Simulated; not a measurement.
# KMgF3: lattice vibrations and screening, part 2 of 2

This session takes KMgF3 and sets out to relax the cell, tighten the relaxation for response calculations, get the zone-centre modes and read the electric field gradients at the nuclei.

DFT PBEsol, scalar-relativistic, plane waves, PAW. The steps go on from the part before.

## (5) Phonons at the zone centre

Input file input.yaml:

```yaml
crystal:
  lattice:
    - [3.9913569469, 0.0, 0.0]
    - [0.0, 3.9913569469, 0.0]
    - [0.0, 0.0, 3.9913569469]
  atoms:
    - { symbol: K, position: [0.5, 0.5, 0.5] }
    - { symbol: Mg, position: [0.0, 0.0, 0.0] }
    - { symbol: F, position: [0.5, 0.0, 0.0] }
    - { symbol: F, position: [0.0, 0.5, 0.0] }
    - { symbol: F, position: [0.0, 0.0, 0.5] }
basis:
  ecutwfc: 420
kpoints:
  mp_grid: { grid: [6, 6, 6] }
hamiltonian:
  xc: pbesol
scf:
  occupations: { method: fixed }
output:
  eigenvalues: true
phonons:
  method: dfpt
  dielectric: true
  rigid_motions: translations
  raman: true
  eigenvectors: true
```

Started as:

```console
$ dft run input.yaml --threads 2 --pin off --max-ram 5120MiB --backend cpu --events-out ev --progress --plain --runs-dir out
```

What it wrote:

```text
Warning: RAYON_NUM_THREADS=2 ignored (pool sized by the plan → 2); use --threads N
Engine: dft, aarch64-unknown-linux-gnu
Pseudopotentials: kind: paw
Pseudopotential: K, paw, valence charge 9, recommended cutoff 420 eV (normal), K.paw
Pseudopotential: Mg, paw, valence charge 10, recommended cutoff 420 eV (normal), Mg.paw
Pseudopotential: F, paw, valence charge 7, recommended cutoff 420 eV (normal), F.paw
Functional definition: PBEsol
  exchange = pbesol_x
  correlation = pbesol_c
Crystal: 5 atoms, lattice volume = 63.586 Å³
Basis set: ecut = 420 eV, 1237 PW (Γ), exchange–correlation on 54×54×54 points (8 copies of the dense FFT grid, shifted against one another)
Bands: 25, of which v1, the nominal top of the filled ones, is band 20 counted from 1 (19 counted from 0)
Symmetry: 48 space group operations
k-points: 80 of 216 (irreducible under 2 space group operations, time reversal used)
Non-local potential: K, projectors of the file, l = 0: 3, l = 1: 2, l = 2: 2
Non-local potential: Mg, projectors of the file, l = 0: 3, l = 1: 2, l = 2: 1
Non-local potential: F, projectors of the file, l = 0: 2, l = 1: 2, l = 2: 1
PAW form: soft (Blöchl's): semilocal exchange-correlation on the pseudo side does not see the compensation charge
PAW frozen core: K, regenerated for the run's functional, and the local potential with it (the file was generated under x = pbe(κ = 0.804, μ = 0.2195149727645171), c = pbe(β = 0.06672455060314922))
PAW frozen core: Mg, regenerated for the run's functional, and the local potential with it (the file was generated under x = pbe(κ = 0.804, μ = 0.2195149727645171), c = pbe(β = 0.06672455060314922))
PAW frozen core: F, regenerated for the run's functional, and the local potential with it (the file was generated under x = pbe(κ = 0.804, μ = 0.2195149727645171), c = pbe(β = 0.06672455060314922))
PAW one-centre angular grid: K, 110 points (default); XC on 64 Gauss nodes
PAW one-centre angular grid: Mg, 110 points (default); XC on 64 Gauss nodes
PAW one-centre angular grid: F, 110 points (default); XC on 64 Gauss nodes
Initial density: superposition of atomic densities (neutral atoms: chi_scale 0, normalization atom), corrected by the library's trained network
Initial wavefunctions: pseudopotential atomic-orbital guess
Functional: x = pbesol(κ = 0.804, μ = 0.12345679012345678), c = pbesol(β = 0.046)
SCF iter   1: F=—  HF=-5837.516455 eV  |F-HF|=—  |Δ(HF+E_count)|=         —  Δρ=1.37e-2  dr2=7.40e-2  ethr=1.77e-3  ⟨swp⟩=4.3  Hψ=8431  notcnv=0  defer=125
preconditioner: auto → Resta (q_TF=auto, 2.525 Å⁻¹)  ε∞=2.9  [insulator: Δε(μ)=6.950 eV  Ē_g=18.944 eV  n_scr=18 (ndim 8)  ℏωp=26.3 eV  f_vac=0.032  ε∞_Penn≈2.9]
SCF iter   2: F=—  HF=-5837.493131 eV  |F-HF|=—  |Δ(HF+E_count)|=   2.33e-2  Δρ=2.38e-3  dr2=1.34e-3  ethr=1.85e-4  ⟨swp⟩=2.0  Hψ=4045  notcnv=0  defer=225
SCF iter   3: F=—  HF=-5837.492847 eV  |F-HF|=—  |Δ(HF+E_count)|=   2.84e-4  Δρ=9.01e-4  dr2=3.32e-4  ethr=3.36e-6  ⟨swp⟩=2.2  Hψ=3356  notcnv=0  defer=228
SCF iter   4: F=—  HF=-5837.492883 eV  |F-HF|=—  |Δ(HF+E_count)|=   3.61e-5  Δρ=2.34e-4  dr2=2.27e-5  ethr=8.29e-7  ⟨swp⟩=2.0  Hψ=3156  notcnv=0  defer=227
SCF iter   5: F=—  HF=-5837.492897 eV  |F-HF|=—  |Δ(HF+E_count)|=   1.37e-5  Δρ=2.92e-5  dr2=5.85e-7  ethr=5.66e-8  ⟨swp⟩=2.6  Hψ=3703  notcnv=0  defer=80
SCF iter   6: F=—  HF=-5837.492898 eV  |F-HF|=—  |Δ(HF+E_count)|=   1.24e-6  Δρ=5.22e-6  dr2=2.62e-8  ethr=1.46e-9  ⟨swp⟩=2.0  Hψ=3085  notcnv=0  defer=80
SCF iter   7: F=—  HF=-5837.492898 eV  |F-HF|=—  |Δ(HF+E_count)|=   3.78e-8  Δρ=1.15e-6  dr2=1.12e-9  ethr=6.56e-11  ⟨swp⟩=2.0  Hψ=2990  notcnv=0  defer=80
SCF iter   8: F=-5837.492898 eV  HF=-5837.492898 eV  |F-HF|=1.46e-11  |Δ(HF+E_count)|=  5.19e-10  Δρ=1.37e-7  dr2=5.52e-12  ethr=1.00e-12  ⟨swp⟩=11.6  Hψ=13242  notcnv=0
SCF 1 converged in 8 iterations: F = -5837.492898 eV  dr2 = 5.52e-12
DFPT response loops at Γ: preconditioner auto → none (the input reference at scf.mixing.eps_inf says where Resta's filter doesn't serve); β = 0.50; Broyden in place of MSR1
── the response to a field inside a basis, on 6×6×6 k-points: an SCF that follows is theirs, and a resumed run solves both again ──
Bands: 21, of which v1, the nominal top of the filled ones, is band 20 counted from 1 (19 counted from 0)
k-points: 10 of 216
Initial density: handed on by an earlier stage of this run
Initial wavefunctions: pseudopotential atomic-orbital guess (no wavefunctions were taken with the density)
Eigensolver: Dense (10 Hₖ)
SCF iter   1: F=—  HF=-5837.484559 eV  |F-HF|=—  |Δ(HF+E_count)|=         —  Δρ=6.03e-4  dr2=4.47e-5  ethr=1.00e-1
preconditioner: auto → Resta (q_TF=auto, 2.525 Å⁻¹)  ε∞=3.3  [insulator: Δε(μ)=7.526 eV  Ē_g=17.412 eV  n_scr=18 (ndim 8)  ℏωp=26.3 eV  f_vac=0.029  ε∞_Penn≈3.3]
SCF iter   2: F=—  HF=-5837.484547 eV  |F-HF|=—  |Δ(HF+E_count)|=   1.21e-5  Δρ=2.13e-4  dr2=9.67e-6  ethr=1.12e-7
SCF iter   3: F=—  HF=-5837.484546 eV  |F-HF|=—  |Δ(HF+E_count)|=   5.28e-7  Δρ=1.05e-4  dr2=1.67e-6  ethr=2.42e-8
SCF iter   4: F=—  HF=-5837.484546 eV  |F-HF|=—  |Δ(HF+E_count)|=   9.14e-8  Δρ=3.47e-6  dr2=3.84e-9  ethr=4.19e-9
SCF iter   5: F=—  HF=-5837.484546 eV  |F-HF|=—  |Δ(HF+E_count)|=   1.93e-9  Δρ=4.98e-7  dr2=1.80e-10  ethr=9.59e-12
SCF iter   6: F=-5837.484546 eV  HF=-5837.484546 eV  |F-HF|=5.46e-12  |Δ(HF+E_count)|=  3.46e-11  Δρ=1.42e-7  dr2=1.50e-11  ethr=1.00e-12
SCF 1 converged in 6 iterations: F = -5837.484546 eV  dr2 = 1.50e-11
DFPT response loops at Γ: mixed as the last ones told, above
DFPT response loops at Γ: mixed as the last ones told, above
DFPT response loops at Γ: mixed as the last ones told, above
SCF converged after 8 iterations
Free energy (F): -5837.492898 eV
Harris-Foulkes:  -5837.492898 eV  (|F-HF|=1.46e-11)
Internal energy: -5837.492898 eV  (E = F + TS)
E sigma→0 (E₀):  -5837.492898 eV
Fermi energy:    2.706280 eV
--- Per-component energies (eV) ---
  E_band       = -502.345890
  E_kinetic    = 953.610439
  E_local      = -3733.796940  (includes V_loc(G=0)·N_el)
  E_nonlocal   = 330.536102
  E_hartree    = 1354.799401
  E_xc         = -400.895712
  E_vxc        = -508.900545  (∫ρ·V_xc dr)
  E_paw        = -1624.129785  (= ΣΔE_a)
  E_vpaw       = -253.399832  (= ΣTr[D̂ρ^β])
  E_aug_tail   = 0.006078  (compensation charges beyond the density's cutoff)
  E_ewald      = -2717.916557
  E_core_change = 0.294075  (= ΣΔE_core)
  E_smearing   = -0.000000  (= −TS)
  E_closure    = 0.000000  (closes the sum)
  Σ components = -5837.492898   (vs F -5837.492898, Δ=0.00e0)
--- Band table (eV; the first three rows and the last of 80) ---
  k-point 0: bands = ["-67.6634", "-34.6199", "-34.6199", "-34.6199", "-22.7682", "-17.2885", "-16.6273", "-16.6273", "-6.3342", "-6.3342", "-6.3342", "0.2829", "0.2829", "0.2829", "2.0766", "2.0766", "2.0766", "2.3830", "2.3830", "2.3830", "9.8219", "12.6557", "12.6557", "14.8158", "14.8158"]
  k-point 1: bands = ["-67.6634", "-34.6218", "-34.6199", "-34.6199", "-22.7609", "-17.2566", "-16.6608", "-16.6251", "-6.3304", "-6.3200", "-6.3200", "0.3021", "0.3135", "0.3135", "2.0111", "2.0191", "2.0191", "2.1201", "2.3296", "2.3296", "10.3070", "12.9020", "12.9416", "14.9444", "14.9574"]
  k-point 2: bands = ["-67.6634", "-34.6254", "-34.6198", "-34.6198", "-22.7462", "-17.1815", "-16.7391", "-16.6208", "-6.3229", "-6.2912", "-6.2912", "0.3806", "0.3806", "0.4016", "1.5740", "1.8862", "1.8996", "1.8996", "2.2251", "2.2251", "11.4887", "13.3836", "13.4235", "15.2441", "15.2444"]
  k-point 79: bands = ["-67.6633", "-34.6267", "-34.6267", "-34.6267", "-22.7042", "-16.7893", "-16.7893", "-16.7893", "-6.5265", "-6.5265", "-6.5265", "-1.2097", "1.0253", "1.0253", "1.0253", "1.5917", "1.5917", "2.7063", "2.7063", "2.7063", "13.0124", "13.0124", "13.0124", "16.4921", "16.6595"]
--- Phonons (Γ-DFPT): 4 representative perturbations + reference, on 80 of 216 k-points (Σ response iterations 13) ---
  k mesh reduced under 2 symmetry operations, with k and −k counted as one. Each operation leaves every solved perturbation unchanged. A smaller set is not considered because the run solves the response to a homogeneous field
  ASR residual: 1.570e-3 → 0.000e0 eV/Å²; symmetrization residual: 2.762e-6 eV/Å²
  ASR residual per site (eV/Å²): 4.21e-5 1.57e-3 1.20e-4 1.20e-4 1.20e-4
  Γ frequencies (cm⁻¹): 0.00 0.00 0.00 142.40 142.40 142.40 180.74 180.74 180.74 281.36 281.36 281.36 461.72 461.72 461.72
  ε∞ (high-frequency dielectric tensor):
        2.118941     0.000000     0.000000
        0.000000     2.118941     0.000000
        0.000000     0.000000     2.118941
  ε⁰ (static dielectric tensor: ions relaxed, cell fixed):
        7.065084    -0.000000     0.000000
       -0.000000     7.065084     0.000000
        0.000000     0.000000     7.065084
  ε⁰ − ε∞ (ionic part):
        4.946143    -0.000000     0.000000
       -0.000000     4.946143     0.000000
        0.000000     0.000000     4.946143
  softest optical mode at Γ: 142.40 cm⁻¹; the repairs (sum rule, projections) moved no ω² at Γ by more than (4.26 cm⁻¹)²
  Born effective charges Z* (e; rows j = field, columns β = displacement):
    site 0:
         1.19002    0.00000   -0.00000
        -0.00000    1.19002    0.00000
         0.00000    0.00000    1.19002
    site 1:
         2.00223   -0.00000   -0.00000
        -0.00000    2.00223    0.00000
         0.00000    0.00000    2.00223
    site 2:
        -1.27640   -0.00000   -0.00000
        -0.00000   -0.95793    0.00000
         0.00000   -0.00000   -0.95793
    site 3:
        -0.95793    0.00000    0.00000
         0.00000   -1.27640    0.00000
         0.00000    0.00000   -0.95793
    site 4:
        -0.95793   -0.00000    0.00000
         0.00000   -0.95793    0.00000
         0.00000    0.00000   -1.27640
  Z* charge neutrality: 1.070e-5 e pre-enforcement
  k-mesh period / interband length: 23.9 Å / 0.86 Å = 27.77 at k = (0.0000, 0.0000, 0.0000), direct gap 7.439 eV — 14 or more, which is no proof of convergence
  Raman tensors (in the event stream and the table raman_tensors.tsv): an entry may err by 2.2e-4 Å², one of the second-order susceptibility by 1.3e-20 pm/V (basis, points and sum rule); their sum over the sites missed zero by 3.335e-21 Å² ahead of its enforcement
  optical modes at Γ without the LO–TO term, one row a degenerate level:
      ω (cm⁻¹)  modes    IR ((D/Å)²/amu)  static Raman (Å⁴/amu)  depolarisation
        142.40      3             5.5009                 0.0000               —
        180.74      3             0.0000                 0.0000               —
        281.36      3             9.1163                 0.0000               —
        461.72      3            11.9269                 0.0000               —
  optical modes at Γ + LO–TO along q̂ = [1.0000, 0.0000, 0.0000]:
      ω (cm⁻¹)  modes    IR ((D/Å)²/amu)  static Raman (Å⁴/amu)  depolarisation
        142.40      2             3.6673                 0.0000               —
        180.23      1             0.2885                 0.0000               —
        180.74      3             0.0000                 0.0000               —
        281.36      2             6.0775                 0.0000               —
        339.36      1             1.3473                 0.0000               —
        461.72      2             7.9513                 0.0000               —
        552.31      1             7.2122                 0.0000               —
  optical modes at Γ + LO–TO along q̂ = [0.0000, 1.0000, 0.0000]:
      ω (cm⁻¹)  modes    IR ((D/Å)²/amu)  static Raman (Å⁴/amu)  depolarisation
        142.40      2             3.6673                 0.0000               —
        180.23      1             0.2885                 0.0000               —
        180.74      3             0.0000                 0.0000               —
        281.36      2             6.0775                 0.0000               —
        339.36      1             1.3473                 0.0000               —
        461.72      2             7.9513                 0.0000               —
        552.31      1             7.2122                 0.0000               —
  optical modes at Γ + LO–TO along q̂ = [0.0000, 0.0000, 1.0000]:
      ω (cm⁻¹)  modes    IR ((D/Å)²/amu)  static Raman (Å⁴/amu)  depolarisation
        142.40      2             3.6673                 0.0000               —
        180.23      1             0.2885                 0.0000               —
        180.74      3             0.0000                 0.0000               —
        281.36      2             6.0775                 0.0000               —
        339.36      1             1.3473                 0.0000               —
        461.72      2             7.9513                 0.0000               —
        552.31      1             7.2122                 0.0000               —
```

Run time: 2.4 min. Hardware: 2 threads of Arm Neoverse V1, shared host; peak memory 0.73 GiB.

Optical levels at the zone centre, without the three acoustic modes and without the macroscopic field of LO modes (i: imaginary):

```tsv
cm⁻¹	THz	modes	IR intensity ((D/Å)²/amu)	Raman activity (Å⁴/amu)
142	4.27	3	5.50	0.0
181	5.42	3	0.00	0.0
281	8.43	3	9.12	0.0
462	13.84	3	11.93	0.0
```

Displacements in the lowest optical mode (142 cm⁻¹), eigenvector over the root of the mass, scaled so that the longest move is 1. It is one member of a degenerate level, so its direction within the level is arbitrary.

```tsv
atom	x	y	z
K1	0.09	-0.87	-0.48
Mg2	-0.03	0.31	0.17
F3	-0.04	0.51	0.28
F4	-0.05	0.39	0.28
F5	-0.05	0.51	0.21
```

Displacements in the highest mode (462 cm⁻¹), eigenvector over the root of the mass, scaled so that the longest move is 1. It is one member of a degenerate level, so its direction within the level is arbitrary.

```tsv
atom	x	y	z
K1	0.00	0.00	0.01
Mg2	0.00	-0.17	-0.60
F3	0.00	-0.04	-0.13
F4	0.00	0.28	-0.13
F5	0.00	-0.04	1.00
```

Diagonal Born charges in e, distinct sites:

```tsv
atom	Z*xx	Z*yy	Z*zz	mean
K1	1.19	1.19	1.19	1.19
Mg2	2.00	2.00	2.00	2.00
F3	-1.28	-0.96	-0.96	-1.06
```

Each polar mode adds Δε = (4.92064×10⁷/V)·S/ν² along x (S its oscillator strength in e²/amu, ν in cm⁻¹, V = 63.59 Å³):

```tsv
ν (cm⁻¹)	S_xx	Δε
142.4	0.0795	3.03
281.4	0.1317	1.29
461.7	0.1723	0.63
```

The sum is 4.95; with ε∞,xx = 2.12 that makes 7.07, and the run's static tensor has 7.07.

For a wave vector along x the longitudinal modes lie at 180, 339, 552 cm⁻¹. The Lyddane–Sachs–Teller product Π(ν_LO/ν_TO)² = 3.33 matches ε0/ε∞ = 3.33.

## (6) Electric field gradients at the nuclei

Changes to input.yaml since step 5:

```diff
@@ -20,8 +20,11 @@
 output:
+  forces: true
+  stress: true
   eigenvalues: true
-phonons:
-  method: dfpt
-  dielectric: true
-  rigid_motions: translations
-  raman: true
-  eigenvectors: true
+  efg: {}
+checkpoint:
+  read: start.run
+  write: ck
+  compress: false
+  write_wavefunctions: false
+  write_every: 100000
```

Started as:

```console
$ dft run input.yaml --threads 2 --pin off --max-ram 5120MiB --backend cpu --events-out ev --progress --plain --runs-dir out
```

What it wrote, cut to the lines that bear on the results:

```text
Warning: RAYON_NUM_THREADS=2 ignored (pool sized by the plan → 2); use --threads N
[...]
[... 5 set-up lines as earlier in the session ...]
[...]
Crystal: 5 atoms, lattice volume = 63.586 Å³
Basis set: ecut = 420 eV, 1237 PW (Γ), exchange–correlation on 54×54×54 points (8 copies of the dense FFT grid, shifted against one another)
Bands: 25, of which v1, the nominal top of the filled ones, is band 20 counted from 1 (19 counted from 0)
[... 2 set-up lines as earlier in the session ...]
k-points: 20 of 216
[...]
  atom   5  F     -0.00000000    -0.00000000    -0.00000000
[...]
--- Stress (GPa, compression-positive) ---
        0.002832      -0.000000       0.000000
        0.000000       0.002832       0.000000
        0.000000       0.000000       0.002832
  P = ⅓ Tr σ = 0.0028 GPa (0.028 kbar)
--- PAW observables at the nuclei: V_zz in 10²¹ V/m², potentials from the cell's mean, atoms counted from 1 ---
  atom   1  K  V_zz =    +0.000000   η = 0.0000   by run symmetry: forbidden
            electrostatic potential = -2065.625974 V   contact ρ = none
  atom   2  Mg V_zz =    +0.000000   η = 0.0000   by run symmetry: forbidden
            electrostatic potential = -1100.936663 V   contact ρ = none
  atom   3  F  V_zz =    +4.667780   η = 0.0000   by run symmetry: allowed
            electrostatic potential = -736.526830 V   contact ρ = none
[...]
            electrostatic potential = -736.526830 V   contact ρ = none
[...]
            electrostatic potential = -736.526830 V   contact ρ = none
--- Band table (eV; the first three rows and the last of 20) ---
[... band rows left out ...]
[...]
```

It took 1.4 s on 2 threads of Arm Neoverse V1, shared host; peak memory 0.34 GiB.

Field gradients at the distinct sites:

```tsv
atom	V_zz (10²¹ V/m²)	η
K1	0.000	zero by symmetry
Mg2	0.000	zero by symmetry
F3	4.67	0.00
```

## (7) What came out

What follows sums up all 2 parts. Changes of volume or cell count from the first structure of part 1.

```
                                                               quantity                                                                      value
                                                           relaxed cell  a = 3.991 Å, b = 3.991 Å, c = 3.991 Å, α = 90.00°, β = 90.00°, γ = 90.00°
                                                   space group (0.01 Å)                                                            Pm-3m (No. 221)
                                                                 volume                                                              12.72 Å³/atom
formation energy (elements from runs with the same settings, not shown)                                                              -3.30 eV/atom
                              optical modes at Γ (without the LO field)                                                            142 to 462 cm⁻¹
                                                   ε∞, principal values                                                                       2.12
                                                  ε0 with the ions free                                                                        7.1
                                                      mean Born charges                                               K +1.19, Mg +2.00, F -1.06 e
                                                 LO modes for q along x                                                         180, 339, 552 cm⁻¹
                                                  largest V_zz, in size                                                       4.67 ×10²¹ V/m² at F
```

In words: The volume hardly moved (+0.4 %). No zone-centre mode is imaginary. That tests stability at Γ alone. Of the static screening, 70 % comes from the ions' motion, most of it from the mode at 142 cm⁻¹. F3 feels the strongest gradient, 4.67 ×10²¹ V/m². η is zero at all sites: each lies on an axis of threefold or higher symmetry, or has no gradient.
